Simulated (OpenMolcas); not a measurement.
# Ta⁴⁺ among point charges: CASSCF and CASPT2 levels and susceptibility

How does a field of 4 point charges split the states of Ta⁴⁺, and what χT follows?

Method: state-averaged CASSCF and CASPT2, spin-orbit coupling by RASSI with atomic mean-field integrals. Code: OpenMolcas 26.06.

## 1. What is computed

- Species: Ta⁴⁺ (tantalum, Z = 73, 69 electrons)
- Basis: ANO-RCC-VTZP [8s7p5d3f2g1h], 104 functions
- Scalar Hamiltonian: DKH2, point nucleus
- Inactive shells: 1s 2s 2p 3s 3p 3d 4s 4p 4d 4f 5s 5p
- Active space: 1 electron in 5 orbitals (5d)
- Some configurations of this space: 5d
- Orbitals: optimised for each spin and parity, averaged over all roots

The outer shells:

5d
```
5d [↑ ][  ][  ][  ][  ]
```

The ion sits among 4 point charges of -1 e arranged as a tetrahedron (Td), 2.1 Å from the ion.

The work runs as a chain of OpenMolcas steps in one folder; each step below is one input file. Labels, J, g values, rates, χT and fits are worked out afterwards by a script from the matrices that RASSI stores.

## 2. Basis and integrals

a.inp reads:

```
&GATEWAY
Coord
1

Ta 0.0 0.0 0.0
Basis=ANO-RCC-VTZP
Group=NoSym
NoMove
AngMom=0.0 0.0 0.0
AMFI
XField
4 Angstrom 0
1.212436 1.212436 1.212436 -1.000000
1.212436 -1.212436 -1.212436 -1.000000
-1.212436 1.212436 -1.212436 -1.000000
-1.212436 -1.212436 1.212436 -1.000000
&SEWARD
```

Started as:

```console
> OMP_NUM_THREADS=1 MOLCAS_MEM=1689 MOLCAS_PROJECT=a pymolcas a.inp > a.log
```

Output:

```text
Basis set label: TA.ANO-RCC...8S7P5D3F2G1H.

      Electronic valence basis set:
      ------------------
      Associated Effective Charge  73.000000 au
      Associated Actual Charge     73.000000 au
      Nuclear Model: Point charge

      Shell  nPrim  nBasis  Cartesian Spherical Contaminant
         s      24       8        X
         p      21       7        X
         d      15       5                 X
         f      11       3                 X
         g       4       2                 X
         h       2       1                 X
                  Relativistic Douglas-Kroll-Hess integrals:
                    - DKH order of Hamiltonian: 2
                    - DKH order of Properties : 0
                  Atomic mean-field integrals
```

## 3. Reference wave functions, doublets, 5 roots

a.inp reads:

```
&RASSCF
FileOrb=start.orb
Symmetry=1
Spin=2
nActEl=1 0 0
Inactive=34
Ras2=5
CIRoot=5 5 1
SDav=5
CIMx=300
Iter=120 100
PrWF=0.3
OrbListing=Nothing
MaxOrb=0
>>> COPY $Project.JobIph JOB001
```

Started as:

```console
> OMP_NUM_THREADS=1 MOLCAS_MEM=1689 MOLCAS_PROJECT=a pymolcas a.inp > a.log
```

start.orb holds the contracted functions of the basis, ordered by shell, or the orbitals of the step before.

Output, cut to the lines that bear on the results:

```text
[...]
      Number of active orbitals                  5
[...]
      Spin quantum number                      0.5
[...]
      Active orbitals                            5
[...]
      Number of CSFs                             5
      Number of root(s) required                 5
[...]
      Convergence after 10 iterations
[...]
      Natural orbitals and occupation numbers for root  1
      sym 1:   0.000000   0.000000   0.000000   0.000000   1.000000
      Natural orbitals and occupation numbers for root  2
      sym 1:   0.000000   0.000000   1.000000   0.000000   0.000000
      Natural orbitals and occupation numbers for root  3
      sym 1:   0.000000   1.000000  -0.000000   0.000000   0.000000
::    RASSCF root number  1 Total energy: -15591.06673443
::    RASSCF root number  2 Total energy: -15591.06673443
::    RASSCF root number  3 Total energy: -15591.05460788
::    RASSCF root number  4 Total energy: -15591.05460788
::    RASSCF root number  5 Total energy: -15591.05460788
```

## 4. RASSI: spin-orbit coupling between the states

a.inp reads:

```
&RASSI
NrOfJobIphs=1 5
1 2 3 4 5
IphNames
JOB001
EJob
SpinOrbit
DIPRint=1.0
SOCoupling=1000.0
Subsets=2
Property=9
'ANGMOM' 1 'ANGMOM' 2 'ANGMOM' 3 'MLTPL  1' 1 'MLTPL  1' 2 'MLTPL  1' 3
'AMFI' 1 'AMFI' 2 'AMFI' 3
SOProperty=3
'ANGMOM' 1 'ANGMOM' 2 'ANGMOM' 3
```

Output, cut to the lines that bear on the results:

```text
SPIN-FREE ENERGIES:
  (Shifted by EMIN (a.u.) =     -15591.0667344320)
 SF State       Relative EMIN(au)   Rel lowest level(eV)    D:o, cm**(-1)      L_eff
     1             0.0000000000        0.0000000000              0.0000         2.0
     2             0.0000000000        0.0000000000              0.0000         2.0
     3             0.0121265520        0.3299802892           2661.4705         2.0
     4             0.0121265520        0.3299802892           2661.4705         2.0
     5             0.0121265520        0.3299802892           2661.4705         2.0
     Dipole printing threshold changed to   1.00000000E+00
[...]
Eigenvalues of complex Hamiltonian:
   -----------------------------------
  (Shifted by EMIN (a.u.) =     -15591.0667344320)
 SO State       Relative EMIN(au)   Rel lowest level(eV)    D:o, cm**(-1)     J-value
     1            -0.0121879797        0.0000000000              0.0000         1.2
     2            -0.0121879797        0.0000000000              0.0000         1.2
     3            -0.0121879796        0.0000000001              0.0000         1.2
     4            -0.0121879796        0.0000000001              0.0000         1.2
     5             0.0182720350        0.8288592232           6685.2005         1.9
     6             0.0182720350        0.8288592233           6685.2005         1.9
     7             0.0182720350        0.8288592232           6685.2005         1.9
     8             0.0182720350        0.8288592233           6685.2005         1.9
     9             0.0242115452        0.9904815302           7988.7723         2.0
    10             0.0242115452        0.9904815302           7988.7723         2.0
Weights of the five most important spin-orbit-free states for each spin-orbit state.
[...]
```

These steps took 10 s in all on 1 thread of Intel Xeon Platinum 8488C (Sapphire Rapids), shared host.

Spin-free states, with their symmetry labels:

```tsv
state	degeneracy	E (cm-1)	free-ion L (%)
2E	2	0	D (100)
2T2	3	2661	D (100)
```

With spin-orbit coupling:

```json
{"E (cm-1)": "0.0", "Degeneracy": "4", "Label": "Γ8", "2S+1": "2", "g": ""}
{"E (cm-1)": "6685", "Degeneracy": "4", "Label": "Γ8", "2S+1": "2", "g": ""}
{"E (cm-1)": "7989", "Degeneracy": "2", "Label": "Γ7", "2S+1": "2", "g": "1.99 1.99 1.99"}
```

Principal g values are given for doublets only; a zero marks a field direction without first-order Zeeman splitting.

Powder χT (cm³ K/mol): 0.25 at 2 K, 0.25 at 5 K, 0.25 at 10 K, 0.25 at 20 K, 0.25 at 50 K, 0.26 at 100 K, 0.26 at 150 K, 0.26 at 200 K, 0.26 at 250 K, 0.26 at 300 K.

A ligand-field fit to the states below 45000 cm-1 gives 10Dq = -2661 cm-1, the gap between the two states.

Orbitals of the lowest block (energies include the constant potential of the surroundings):

```tsv
shell	space	energy (hartree)	mean occupation	⟨r²⟩ (bohr²)
1s	inactive	-2486.4203	2.000	0.000446
2s	inactive	-433.0409	2.000	0.00729
2p	inactive	-380.9469	6.000	0.00601
3s	inactive	-101.8732	2.000	0.0477
3p	inactive	-85.9906	6.000	0.0483
3d	inactive	-66.7292	10.000	0.0404
4s	inactive	-22.3632	2.000	0.238
4p	inactive	-17.0289	6.000	0.270
4d	inactive	-9.9293	10.000	0.318
4f	inactive	-2.0355	14.000	0.485
5s	inactive	-3.7187	2.000	1.38
5p	inactive	-2.2711	6.000	1.82
5d	RAS2		1.000	3.56
```

## 5. CASPT2: IPEA 0.25, imaginary shift 0.1 (closed shells correlated: 4f 5s 5p)

a.inp reads:

```
>>> COPY JOB001 $Project.JobIph
&CASPT2
Multistate=5 1 2 3 4 5
NoMult
Frozen=23
IPEA=0.25
Imaginary=0.1
MaxIter=60
WThr=0.0 0.3 0.05
PrWF=0.5
NoMix
```

Output:

```text
Orbital specifications:
      -----------------------

      Symmetry species                           1
                                                 a
      Frozen orbitals                           23
      Inactive orbitals                         11
      Active orbitals                            5
      Secondary orbitals                        65
      Deleted orbitals                           0
      Number of basis functions                104
Type of calculation                        SS-CASPT2
      Fock operator                              state-specific
      IPEA shift                                 0.25
      Real shift                                 0.00
      Imaginary shift                            0.10
      The input orbitals will be transformed to quasi-canonical
Reference energy:      -15591.0667344320
      E2 (Non-variational):      -1.0878098935
      Shift correction:          -0.0001358555
      E2 (Variational):          -1.0879457490
      Total energy:          -15592.1546801810
      Residual norm:              0.0000001755
      Reference weight:           0.90901
      Contributions to the CASPT2 correlation energy
      Active & Virtual Only:          0.0000000001
      One Inactive Excited:          -0.0617893010
      Two Inactive Excited:          -1.0260205926
Reference energy:      -15591.0667344320
      E2 (Non-variational):      -1.0877985653
      Shift correction:          -0.0001358276
      E2 (Variational):          -1.0879343929
      Total energy:          -15592.1546688249
      Residual norm:              0.0000001617
      Reference weight:           0.90902
      Contributions to the CASPT2 correlation energy
      Active & Virtual Only:          0.0000000001
      One Inactive Excited:          -0.0617773820
      Two Inactive Excited:          -1.0260211833
::    CASPT2 Root  1     Total energy: -15592.15468018
::    CASPT2 Root  2     Total energy: -15592.15466882
::    CASPT2 Root  3     Total energy: -15592.14342223
::    CASPT2 Root  4     Total energy: -15592.14342539
::    CASPT2 Root  5     Total energy: -15592.14285987
```

This run: 9.4 s of run time, 1 thread of Intel Xeon Platinum 8488C (Sapphire Rapids), shared host.

SS-CASPT2: lowest energy less the reference's lowest, -1.0879 hartree; reference weights 0.909.

States without spin-orbit coupling:

```tsv
state	degeneracy	E (cm-1)	free-ion L (%)
2E	2	0	D (100)
2T2	3	2510	D (100)
```

With spin-orbit coupling:

```tsv
E (cm-1)	Degeneracy	Label	2S+1	g
0	4	Γ8	2	
6660	4	Γ8	2	
7900	2	Γ7	2	1.99 1.99 1.99
```

Powder χT (cm³ K/mol): 0.26 at 2 K, 0.26 at 5 K, 0.26 at 10 K, 0.26 at 20 K, 0.26 at 50 K, 0.26 at 100 K, 0.26 at 150 K, 0.26 at 200 K, 0.26 at 250 K, 0.27 at 300 K.

A ligand-field fit to the states below 45000 cm-1 gives 10Dq = -2510 cm-1, the gap between the two states.

## 6. The methods side by side

A. CASSCF
B. SS-CASPT2, IPEA 0.25, imaginary shift 0.1 (closed shells correlated: 4f 5s 5p)

```tsv
method	ground state	first state of that spin (cm-1)	first gap with spin-orbit (cm-1)	χT at 300 K
A	2E	2T2 2661	6685.2	0.26
B	2E	2T2 2510	6656.7	0.27
```

## 7. Outcome

| quantity | value |
| --- | --- |
| method | SS-CASPT2, IPEA 0.25, imaginary shift 0.1 (closed shells correlated: 4f 5s 5p) |
| spin-free ground state | 2E, 2-fold in its orbital part |
| first state of the same spin within the active space | 2T2 at 2510 cm⁻¹ |
| lowest level | 4-fold Γ8 |
| next level | 6656.7 cm⁻¹ |
| χT at 300 K | 0.27 cm³ K/mol |
| effective moment at 300 K | 1.46 μB |

Cost by method:

```tsv
method	time of its own steps	time with the reference
A. CASSCF	10 s	10 s
B. SS-CASPT2, IPEA 0.25, imaginary shift 0.1, +4f 5s 5p	9.4 s	20 s
```

Times are of one thread on a shared host.

In words: The spin-free ground state (2E) comes to 100 % from free-ion D terms and keeps the highest spin of the shell. χT at 300 K is 0.27, against 0.38 cm³ K/mol for the spin alone, so orbital moment lowers it. A ligand-field fit to the states below 45000 cm-1 gives 10Dq = -2510 cm-1, the gap between the two states. CASPT2 does not keep the components of a term degenerate, and the means are used. An orbital doublet at a regular site is open to a Jahn-Teller distortion, which this geometry leaves out. The field of point charges can differ much from that of real complexes. This is an electrostatic model: the charges have no orbitals.
